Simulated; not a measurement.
# LiTa2H2: one candidate of a structure search

Where does this trial cell of LiTa2H2 go when cell and atoms are let free?

Program: an electronic-structure code. Level of theory: DFT PBE, scalar-relativistic, plane waves, PAW. These are calculated values, not measurements.

## Step 1: Starting point

Symmetry: I4/mmm, No. 139, tetragonal system. The conventional cell has a = 3.590 Å, b = 3.590 Å, c = 8.244 Å, α = 90.00°, β = 90.00°, γ = 90.00°. Around Li (site symmetry 4/mmm) lie 8 H at 2.71 Å and 8 Ta at 2.73 Å. Around Ta (site symmetry -4m2) lie 4 H at 2.12 Å. Around H (site symmetry 4mm) lie 1 H at 1.88 Å and 4 Ta at 2.12 Å and 4 Li at 2.71 Å.

As a file:

```
Li Ta H
1.0
    -1.79521    1.79521    4.12206
     1.79521   -1.79521    4.12206
     1.79521    1.79521   -4.12206
Li Ta H
1 2 2
Direct
  0.00000 0.00000 0.00000
  0.75000 0.25000 0.50000
  0.25000 0.75000 0.50000
  0.61398 0.61398 0.00000
  0.38602 0.38602 0.00000
```

Recipe of the guess: species swapped into a database cell of SrP2Pd2 (I4/mmm, No. 139), with Li on the Sr sites, H on the P sites and Ta on the Pd sites. Its size is a rough estimate.

## Step 2: Probe: one point on a coarse mesh

Contents of input.yaml:

```yaml
crystal:
  lattice:
    - [-1.79521011, 1.79521011, 4.12205535]
    - [1.79521011, -1.79521011, 4.12205535]
    - [1.79521011, 1.79521011, -4.12205535]
  atoms:
    - { symbol: Li, position: [0.0, 0.0, 0.0] }
    - { symbol: Ta, position: [0.75, 0.25, 0.5] }
    - { symbol: Ta, position: [0.25, 0.75, 0.5] }
    - { symbol: H, position: [0.61398071, 0.61398071, 0.0] }
    - { symbol: H, position: [0.38601929, 0.38601929, 0.0] }
basis:
  ecutwfc: 420
kpoints:
  mp_grid: { grid: [6, 6, 6] }
hamiltonian:
  xc: pbe
scf:
  occupations: { method: gaussian, width: 0.1 }
  lower_state_search: "off"
output:
  forces: true
  stress: true
  eigenvalues: true
```

On the command line:

```
dft run input.yaml --threads 1 --pin off --max-ram 2048MiB --backend cpu --events-out ev --progress --plain --runs-dir out
```

The log of the run (excerpt; [...] marks lines left out):

```text
Warning: RAYON_NUM_THREADS=1 ignored (pool sized by the plan → 1); use --threads N
[...]
Pseudopotentials: kind: paw
Pseudopotential: Li, paw, valence charge 3, recommended cutoff 420 eV (normal), Li.paw
Pseudopotential: Ta, paw, valence charge 13, recommended cutoff 420 eV (normal), Ta.paw
Pseudopotential: H, paw, valence charge 1, recommended cutoff 420 eV (normal), H.paw
Functional definition: PBE
[...]
Crystal: 5 atoms, lattice volume = 53.138 Å³
Basis set: ecut = 420 eV, 1029 PW (Γ), exchange–correlation on 72×72×72 points (8 copies of the dense FFT grid, shifted against one another)
Bands: 21, of which v1, the nominal top of the filled ones, is band 16 counted from 1 (15 counted from 0)
Symmetry: 16 space group operations
[...]
SCF converged after 6 iterations
Free energy (F): -20097.395722 eV
[...]
E sigma→0 (E₀):  -20097.384610 eV
Entropy (-TS):   -0.022225 eV (-4.445 meV/atom)
Fermi energy:    13.672642 eV
[...]
--- Forces (eV/Å), atoms counted from 1 ---
  atom   1  Li     0.00000000     0.00000000     0.00000000
  atom   2  Ta    -0.00000000    -0.00000000     0.00000000
  atom   3  Ta     0.00000000    -0.00000000     0.00000000
  atom   4  H      0.00000000    -0.00000000     0.47983103
  atom   5  H     -0.00000000    -0.00000000    -0.47983103
[...]
--- Stress (GPa, compression-positive) ---
       31.550133      -0.000000      -0.000000
       -0.000000      31.550133      -0.000000
       -0.000000      -0.000000      15.064009
  P = ⅓ Tr σ = 26.0548 GPa (260.548 kbar)
--- Band table (eV; the first three rows and the last of 30) ---
[... band rows left out ...]
[...]
```

Wall time 2.6 s (1 thread of Arm Neoverse V1, shared host); peak memory 0.34 GiB.

Read-out: pressure 26.1 GPa, largest force 0.48 eV/Å, gap on this mesh none (metal). A cheap, loose relaxation comes first.

(Continued in part 2 of 3.)
